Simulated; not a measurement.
# C₂HFI₂: a few steps of dynamics

What does C₂HFI₂ do in its first 10 fs with a Nosé-Hoover thermostat, with the temperature set to 700 K?

The runs use an electronic-structure code, Gaussian basis; r2SCAN/def2-SVP with D4 dispersion.

### Step 1. The geometry

The geometry comes from an earlier relaxation with PBE0-D4 in a triple-zeta def2 set; it is a stationary point. I takes the def2 core potential; no spin-orbit term is included.

SMILES `FC=C(I)I`, 6 atoms, charge 0, spin multiplicity 1.

Atoms are counted from 1 here; the program's logs count them from 0.

Bond lengths: F1–C2 1.328 Å, C2–C3 1.325 Å, C2–H6 1.084 Å, C3–I4 2.067 Å, C3–I5 2.072 Å. Angles: F1–C2–C3 122.5°, F1–C2–H6 113.4°, C3–C2–H6 124.2°, C2–C3–I4 121.7°, C2–C3–I5 118.9°, I4–C3–I5 119.4°.

### Step 2. The run

Contents of in.yaml:

```yaml
crystal:
  periodic: [false, false, false]
  atoms:
    - {symbol: F, position_ang: [0.093532, -1.290470, 1.336119]}
    - {symbol: C, position_ang: [0.206853, -0.103759, 0.751750]}
    - {symbol: C, position_ang: [-0.116263, 0.097583, -0.517752]}
    - {symbol: I, position_ang: [-0.831452, -1.430060, -1.711622]}
    - {symbol: I, position_ang: [0.104344, 1.996021, -1.318231]}
    - {symbol: H, position_ang: [0.584987, 0.666684, 1.413536]}
basis:
  gaussian: {orbitals: def2-SVP}
hamiltonian: {xc: {name: r2SCAN}, dispersion: d4}
md: {timestep: 0.5 fs, n_steps: 20, ensemble: nvt_nose_hoover, temperature: 700, initial_velocities: maxwell_boltzmann, seed: 193}
```

Started as:

```
dft run in.yaml --threads 4 --pin off --events-out ev --progress --plain --max-ram 10444MiB
```

Output:

```text
Functional definition: r2SCAN
  name "r2SCAN"
  cite "Furness, Kaplan, Ning, Perdew & Sun, J. Phys. Chem. Lett. 11, 8208 (2020) doi:10.1021/acs.jpclett.0c02405"
  cite "Furness, Kaplan, Ning, Perdew & Sun, J. Phys. Chem. Lett. 11, 9248 (2020) doi:10.1021/acs.jpclett.0c03077"
  parent r2scan
  parameter k0 = 0.174
  parameter k1 = 0.065
  parameter a1 = 4.9479
  exchange = r2scan_x(k0 = k0, k1 = k1, a1 = a1)
  correlation = r2scan_c
1154 factors; their error is unknown
mean field evaluation 1: about -21003.2284 eV, gradient 4.1e1 eV
mean field evaluation 2: about -20992.5472 eV, gradient 7.1e1 eV
mean field evaluation 4: about -21007.4946 eV, gradient 9.0e0 eV
mean field evaluation 8: about -21007.6502 eV, gradient 2.1e-1 eV
mean field evaluation 16: about -21007.6503 eV, gradient 2.1e-5 eV
mean field -21007.65033260 eV, -772.0169102262 hartree, gradient 2.1e-5 eV, S^2 0.000000; 0 other end points of the search recorded, 0 dependent functions left out
the calculation of the forces begins
reference -21007.65034005 eV, -772.0169104998 hartree; 36, 36 occupied and 63, 63 virtual orbitals, 1154 factors
md step     0: t =     0.00 fs  T =   700.0 K  F+E_penalty+E_count = -21007.69801031 eV  E_kin = 0.361928 eV  conserved = -21007.33608231 eV  (27 SCF iters)
these checks for a lower state are left out or cut short: starts, cluster_reference, orbital_swaps, neighbouring_geometries, increment
1154 factors; their error is unknown
mean field -21007.65109616 eV, -772.0169382866 hartree, gradient 1.0e-5 eV, S^2 0.000000; 0 other end points of the search recorded, 0 dependent functions left out
the calculation of the forces begins
reference -21007.65110361 eV, -772.0169385601 hartree; 36, 36 occupied and 63, 63 virtual orbitals, 1154 factors
md step     1: t =     0.50 fs  T =   701.5 K  F+E_penalty+E_count = -21007.69877903 eV  E_kin = 0.362687 eV  conserved = -21007.33609215 eV  (32 SCF iters)
these checks for a lower state are left out or cut short: starts, cluster_reference, orbital_swaps, neighbouring_geometries, increment
1154 factors; their error is unknown
mean field -21007.64738236 eV, -772.0168018070 hartree, gradient 1.0e-5 eV, S^2 0.000000; 0 other end points of the search recorded, 0 dependent functions left out
the calculation of the forces begins
reference -21007.64738980 eV, -772.0168020805 hartree; 36, 36 occupied and 63, 63 virtual orbitals, 1154 factors
md step     2: t =     1.00 fs  T =   694.3 K  F+E_penalty+E_count = -21007.69506982 eV  E_kin = 0.358986 eV  conserved = -21007.33608341 eV  (32 SCF iters)
these checks for a lower state are left out or cut short: starts, cluster_reference, orbital_swaps, neighbouring_geometries, increment
1154 factors; their error is unknown
mean field evaluation 32: about -21007.6756 eV, gradient 2.3e-3 eV
mean field -21007.63928702 eV, -772.0165043085 hartree, gradient 1.0e-5 eV, S^2 0.000000; 0 other end points of the search recorded, 0 dependent functions left out
the calculation of the forces begins
reference -21007.63929446 eV, -772.0165045819 hartree; 36, 36 occupied and 63, 63 virtual orbitals, 1154 factors
md step     3: t =     1.50 fs  T =   678.7 K  F+E_penalty+E_count = -21007.68697854 eV  E_kin = 0.350922 eV  conserved = -21007.33605681 eV  (32 SCF iters)
these checks for a lower state are left out or cut short: starts, cluster_reference, orbital_swaps, neighbouring_geometries, increment
1154 factors; their error is unknown
mean field -21007.62719758 eV, -772.0160600300 hartree, gradient 1.1e-5 eV, S^2 0.000000; 0 other end points of the search recorded, 0 dependent functions left out
the calculation of the forces begins
reference -21007.62720502 eV, -772.0160603035 hartree; 36, 36 occupied and 63, 63 virtual orbitals, 1154 factors
md step     4: t =     2.00 fs  T =   655.4 K  F+E_penalty+E_count = -21007.67489273 eV  E_kin = 0.338882 eV  conserved = -21007.33601204 eV  (32 SCF iters)
these checks for a lower state are left out or cut short: starts, cluster_reference, orbital_swaps, neighbouring_geometries, increment
1154 factors; their error is unknown
mean field -21007.61179585 eV, -772.0154940267 hartree, gradient 1.1e-5 eV, S^2 0.000000; 0 other end points of the search recorded, 0 dependent functions left out
the calculation of the forces begins
reference -21007.61180329 eV, -772.0154943001 hartree; 36, 36 occupied and 63, 63 virtual orbitals, 1154 factors
md step     5: t =     2.50 fs  T =   625.8 K  F+E_penalty+E_count = -21007.65949428 eV  E_kin = 0.323548 eV  conserved = -21007.33594926 eV  (32 SCF iters)
these checks for a lower state are left out or cut short: starts, cluster_reference, orbital_swaps, neighbouring_geometries, increment
1154 factors; their error is unknown
mean field -21007.59404657 eV, -772.0148417528 hartree, gradient 1.1e-5 eV, S^2 0.000000; 0 other end points of the search recorded, 0 dependent functions left out
the calculation of the forces begins
reference -21007.59405401 eV, -772.0148420262 hartree; 36, 36 occupied and 63, 63 virtual orbitals, 1154 factors
md step     6: t =     3.00 fs  T =   591.6 K  F+E_penalty+E_count = -21007.64174806 eV  E_kin = 0.305881 eV  conserved = -21007.33587291 eV  (32 SCF iters)
these checks for a lower state are left out or cut short: starts, cluster_reference, orbital_swaps, neighbouring_geometries, increment
1154 factors; their error is unknown
mean field evaluation 64: about -21007.5751 eV, gradient 1.1e-5 eV
mean field -21007.57514081 eV, -772.0141469791 hartree, gradient 1.1e-5 eV, S^2 0.000000; 0 other end points of the search recorded, 0 dependent functions left out
the calculation of the forces begins
reference -21007.57514826 eV, -772.0141472525 hartree; 36, 36 occupied and 63, 63 virtual orbitals, 1154 factors
md step     7: t =     3.50 fs  T =   555.2 K  F+E_penalty+E_count = -21007.62284525 eV  E_kin = 0.287068 eV  conserved = -21007.33578884 eV  (32 SCF iters)
these checks for a lower state are left out or cut short: starts, cluster_reference, orbital_swaps, neighbouring_geometries, increment
1154 factors; their error is unknown
mean field -21007.55639713 eV, -772.0134581613 hartree, gradient 1.1e-5 eV, S^2 0.000000; 0 other end points of the search recorded, 0 dependent functions left out
the calculation of the forces begins
reference -21007.55640457 eV, -772.0134584347 hartree; 36, 36 occupied and 63, 63 virtual orbitals, 1154 factors
md step     8: t =     4.00 fs  T =   519.1 K  F+E_penalty+E_count = -21007.60410447 eV  E_kin = 0.268418 eV  conserved = -21007.33570574 eV  (32 SCF iters)
these checks for a lower state are left out or cut short: starts, cluster_reference, orbital_swaps, neighbouring_geometries, increment
1154 factors; their error is unknown
mean field -21007.53912339 eV, -772.0128233632 hartree, gradient 1.1e-5 eV, S^2 0.000000; 0 other end points of the search recorded, 0 dependent functions left out
the calculation of the forces begins
reference -21007.53913083 eV, -772.0128236367 hartree; 36, 36 occupied and 63, 63 virtual orbitals, 1154 factors
md step     9: t =     4.50 fs  T =   485.9 K  F+E_penalty+E_count = -21007.58683365 eV  E_kin = 0.251231 eV  conserved = -21007.33563309 eV  (33 SCF iters)
these checks for a lower state are left out or cut short: starts, cluster_reference, orbital_swaps, neighbouring_geometries, increment
1154 factors; their error is unknown
mean field -21007.52446655 eV, -772.0122847343 hartree, gradient 1.1e-5 eV, S^2 0.000000; 0 other end points of the search recorded, 0 dependent functions left out
the calculation of the forces begins
reference -21007.52447399 eV, -772.0122850077 hartree; 36, 36 occupied and 63, 63 virtual orbitals, 1154 factors
md step    10: t =     5.00 fs  T =   457.7 K  F+E_penalty+E_count = -21007.57217974 eV  E_kin = 0.236644 eV  conserved = -21007.33557931 eV  (32 SCF iters)
these checks for a lower state are left out or cut short: starts, cluster_reference, orbital_swaps, neighbouring_geometries, increment
1154 factors; their error is unknown
mean field -21007.51327783 eV, -772.0118735563 hartree, gradient 1.2e-5 eV, S^2 0.000000; 0 other end points of the search recorded, 0 dependent functions left out
the calculation of the forces begins
reference -21007.51328527 eV, -772.0118738297 hartree; 36, 36 occupied and 63, 63 virtual orbitals, 1154 factors
md step    11: t =     5.50 fs  T =   436.1 K  F+E_penalty+E_count = -21007.56099390 eV  E_kin = 0.225505 eV  conserved = -21007.33555038 eV  (32 SCF iters)
these checks for a lower state are left out or cut short: starts, cluster_reference, orbital_swaps, neighbouring_geometries, increment
1154 factors; their error is unknown
mean field evaluation 96: about -21007.5059 eV, gradient 2.0e-1 eV
mean field -21007.50601708 eV, -772.0116067287 hartree, gradient 1.2e-5 eV, S^2 0.000000; 0 other end points of the search recorded, 0 dependent functions left out
the calculation of the forces begins
reference -21007.50602451 eV, -772.0116070019 hartree; 36, 36 occupied and 63, 63 virtual orbitals, 1154 factors
md step    12: t =     6.00 fs  T =   422.2 K  F+E_penalty+E_count = -21007.55373588 eV  E_kin = 0.218269 eV  conserved = -21007.33554884 eV  (32 SCF iters)
these checks for a lower state are left out or cut short: starts, cluster_reference, orbital_swaps, neighbouring_geometries, increment
1154 factors; their error is unknown
mean field -21007.50271195 eV, -772.0114852674 hartree, gradient 1.2e-5 eV, S^2 0.000000; 0 other end points of the search recorded, 0 dependent functions left out
the calculation of the forces begins
reference -21007.50271938 eV, -772.0114855405 hartree; 36, 36 occupied and 63, 63 virtual orbitals, 1154 factors
md step    13: t =     6.50 fs  T =   415.8 K  F+E_penalty+E_count = -21007.55043318 eV  E_kin = 0.214966 eV  conserved = -21007.33557330 eV  (32 SCF iters)
these checks for a lower state are left out or cut short: starts, cluster_reference, orbital_swaps, neighbouring_geometries, increment
1154 factors; their error is unknown
mean field -21007.50297794 eV, -772.0114950425 hartree, gradient 1.1e-5 eV, S^2 0.000000; 0 other end points of the search recorded, 0 dependent functions left out
the calculation of the forces begins
reference -21007.50298537 eV, -772.0114953154 hartree; 36, 36 occupied and 63, 63 virtual orbitals, 1154 factors
md step    14: t =     7.00 fs  T =   416.2 K  F+E_penalty+E_count = -21007.55070108 eV  E_kin = 0.215217 eV  conserved = -21007.33561919 eV  (33 SCF iters)
these checks for a lower state are left out or cut short: starts, cluster_reference, orbital_swaps, neighbouring_geometries, increment
1154 factors; their error is unknown
mean field -21007.50609248 eV, -772.0116094995 hartree, gradient 1.1e-5 eV, S^2 0.000000; 0 other end points of the search recorded, 0 dependent functions left out
the calculation of the forces begins
reference -21007.50609990 eV, -772.0116097722 hartree; 36, 36 occupied and 63, 63 virtual orbitals, 1154 factors
md step    15: t =     7.50 fs  T =   422.2 K  F+E_penalty+E_count = -21007.55381676 eV  E_kin = 0.218305 eV  conserved = -21007.33567926 eV  (34 SCF iters)
these checks for a lower state are left out or cut short: starts, cluster_reference, orbital_swaps, neighbouring_geometries, increment
1154 factors; their error is unknown
mean field evaluation 128: about -21007.5111 eV, gradient 1.1e-5 eV
mean field -21007.51110932 eV, -772.0117938649 hartree, gradient 1.1e-5 eV, S^2 0.000000; 0 other end points of the search recorded, 0 dependent functions left out
the calculation of the forces begins
reference -21007.51111673 eV, -772.0117941375 hartree; 36, 36 occupied and 63, 63 virtual orbitals, 1154 factors
1154 factors; their error is unknown
mean field -21007.51110932 eV, -772.0117938649 hartree, gradient 1.3e-5 eV, S^2 0.000000; 1 other end points of the search recorded, 0 dependent functions left out
the calculation of the forces begins
reference -21007.51111673 eV, -772.0117941375 hartree; 36, 36 occupied and 63, 63 virtual orbitals, 1154 factors
md step    16: t =     8.00 fs  T =   431.9 K  F+E_penalty+E_count = -21007.55883365 eV  E_kin = 0.223294 eV  conserved = -21007.33574531 eV  (30 SCF iters)
these checks for a lower state are left out or cut short: starts, cluster_reference, orbital_swaps, neighbouring_geometries, increment
1154 factors; their error is unknown
mean field -21007.51698953 eV, -772.0120099589 hartree, gradient 1.1e-5 eV, S^2 0.000000; 0 other end points of the search recorded, 0 dependent functions left out
the calculation of the forces begins
reference -21007.51699695 eV, -772.0120102313 hartree; 36, 36 occupied and 63, 63 virtual orbitals, 1154 factors
md step    17: t =     8.50 fs  T =   443.2 K  F+E_penalty+E_count = -21007.56471250 eV  E_kin = 0.229152 eV  conserved = -21007.33581040 eV  (33 SCF iters)
these checks for a lower state are left out or cut short: starts, cluster_reference, orbital_swaps, neighbouring_geometries, increment
1154 factors; their error is unknown
mean field evaluation 160: about -21007.5227 eV, gradient 1.1e-5 eV
mean field -21007.52271869 eV, -772.0122205016 hartree, gradient 1.1e-5 eV, S^2 0.000000; 0 other end points of the search recorded, 0 dependent functions left out
the calculation of the forces begins
reference -21007.52272610 eV, -772.0122207738 hartree; 36, 36 occupied and 63, 63 virtual orbitals, 1154 factors
md step    18: t =     9.00 fs  T =   454.3 K  F+E_penalty+E_count = -21007.57043853 eV  E_kin = 0.234869 eV  conserved = -21007.33586789 eV  (33 SCF iters)
these checks for a lower state are left out or cut short: starts, cluster_reference, orbital_swaps, neighbouring_geometries, increment
1154 factors; their error is unknown
mean field -21007.52739616 eV, -772.0123923952 hartree, gradient 1.0e-5 eV, S^2 0.000000; 0 other end points of the search recorded, 0 dependent functions left out
the calculation of the forces begins
reference -21007.52740356 eV, -772.0123926673 hartree; 36, 36 occupied and 63, 63 virtual orbitals, 1154 factors
md step    19: t =     9.50 fs  T =   463.3 K  F+E_penalty+E_count = -21007.57511075 eV  E_kin = 0.239548 eV  conserved = -21007.33591589 eV  (34 SCF iters)
these checks for a lower state are left out or cut short: starts, cluster_reference, orbital_swaps, neighbouring_geometries, increment
1154 factors; their error is unknown
mean field -21007.53027382 eV, -772.0124981475 hartree, gradient 1.0e-5 eV, S^2 0.000000; 0 other end points of the search recorded, 0 dependent functions left out
the calculation of the forces begins
reference -21007.53028122 eV, -772.0124984194 hartree; 36, 36 occupied and 63, 63 virtual orbitals, 1154 factors
1154 factors; their error is unknown
mean field evaluation 192: about -21007.5303 eV, gradient 1.9e-5 eV
mean field -21007.53027382 eV, -772.0124981475 hartree, gradient 1.3e-5 eV, S^2 0.000000; 1 other end points of the search recorded, 0 dependent functions left out
the calculation of the forces begins
reference -21007.53028122 eV, -772.0124984194 hartree; 36, 36 occupied and 63, 63 virtual orbitals, 1154 factors
md step    20: t =    10.00 fs  T =   468.9 K  F+E_penalty+E_count = -21007.57798082 eV  E_kin = 0.242439 eV  conserved = -21007.33595429 eV  (28 SCF iters)
Total energy: -21007.57798822 eV, -772.0142516194 hartree
Atom 0 at     0.168317    -1.241314     1.344538 Å, force    -0.454526    -0.374136    -0.100824 eV/Å
Atom 1 at     0.113876    -0.071977     0.727618 Å, force     0.627153     0.033475    -0.427061 eV/Å
Atom 2 at    -0.192618     0.104158    -0.576513 Å, force     0.317903    -0.105985     1.755482 eV/Å
Atom 3 at    -0.834188    -1.435708    -1.716782 Å, force    -0.414941    -0.954506    -0.810669 eV/Å
Atom 4 at     0.112358     1.990273    -1.305951 Å, force    -0.013536     1.013287    -0.615704 eV/Å
Atom 5 at     0.528751     0.717918     1.346129 Å, force    -0.062053     0.387865     0.198777 eV/Å
Dipole moment:     0.053254     0.142304     0.057417 e Å
```

It took 48 s on 4 threads of Arm Neoverse V1, shared host.

### Step 3. The trajectory

Step by step, with energies from the first frame:

```csv
time (fs),T (K),potential (meV),conserved (meV),C2–C3 (Å)
0.0,700,0.0,0.00,1.325
0.5,701,-0.8,-0.01,1.333
1.0,694,2.9,0.00,1.340
1.5,679,11.0,0.03,1.348
2.0,655,23.1,0.07,1.355
2.5,626,38.5,0.13,1.361
3.0,592,56.3,0.21,1.367
3.5,555,75.2,0.29,1.372
4.0,519,93.9,0.38,1.376
4.5,486,111.2,0.45,1.380
5.0,458,125.8,0.50,1.382
5.5,436,137.0,0.53,1.384
6.0,422,144.3,0.53,1.384
6.5,416,147.6,0.51,1.383
7.0,416,147.3,0.46,1.381
7.5,422,144.2,0.40,1.378
8.0,432,139.2,0.34,1.375
8.5,443,133.3,0.27,1.370
9.0,454,127.6,0.21,1.364
9.5,463,122.9,0.17,1.358
10.0,469,120.0,0.13,1.351
```

Positions (Å) and forces (eV/Å) at 10.0 fs:

```xyz
6

F     0.168   -1.241    1.345   -0.455   -0.374   -0.101
C     0.114   -0.072    0.728    0.627    0.033   -0.427
C    -0.193    0.104   -0.577    0.318   -0.106    1.755
I    -0.834   -1.436   -1.717   -0.415   -0.955   -0.811
I     0.112    1.990   -1.306   -0.014    1.013   -0.616
H     0.529    0.718    1.346   -0.062    0.388    0.199
```

### Step 4. What came out

| quantity | value |
| --- | --- |
| length | 20 steps of 0.5 fs |
| temperature, first and last frame | 700, 469 K |
| temperature, second half | mean 439 K, from 416 to 469 K |
| swing of the potential | 148 meV |
| largest change of the conserved energy | 0.53 meV |
| range of C2–C3 | 1.325 to 1.384 Å |

What this shows: The temperature starts at 700 K and ranges from 416 to 701 K; in so small a system it swings widely. The conserved energy moves by 0.53 meV, 0.4 % of the potential's swing, so the step is short enough for this stretch. C2–C3 swings most, by 0.06 Å; no bond breaks. A run of 10 fs gives no averages.
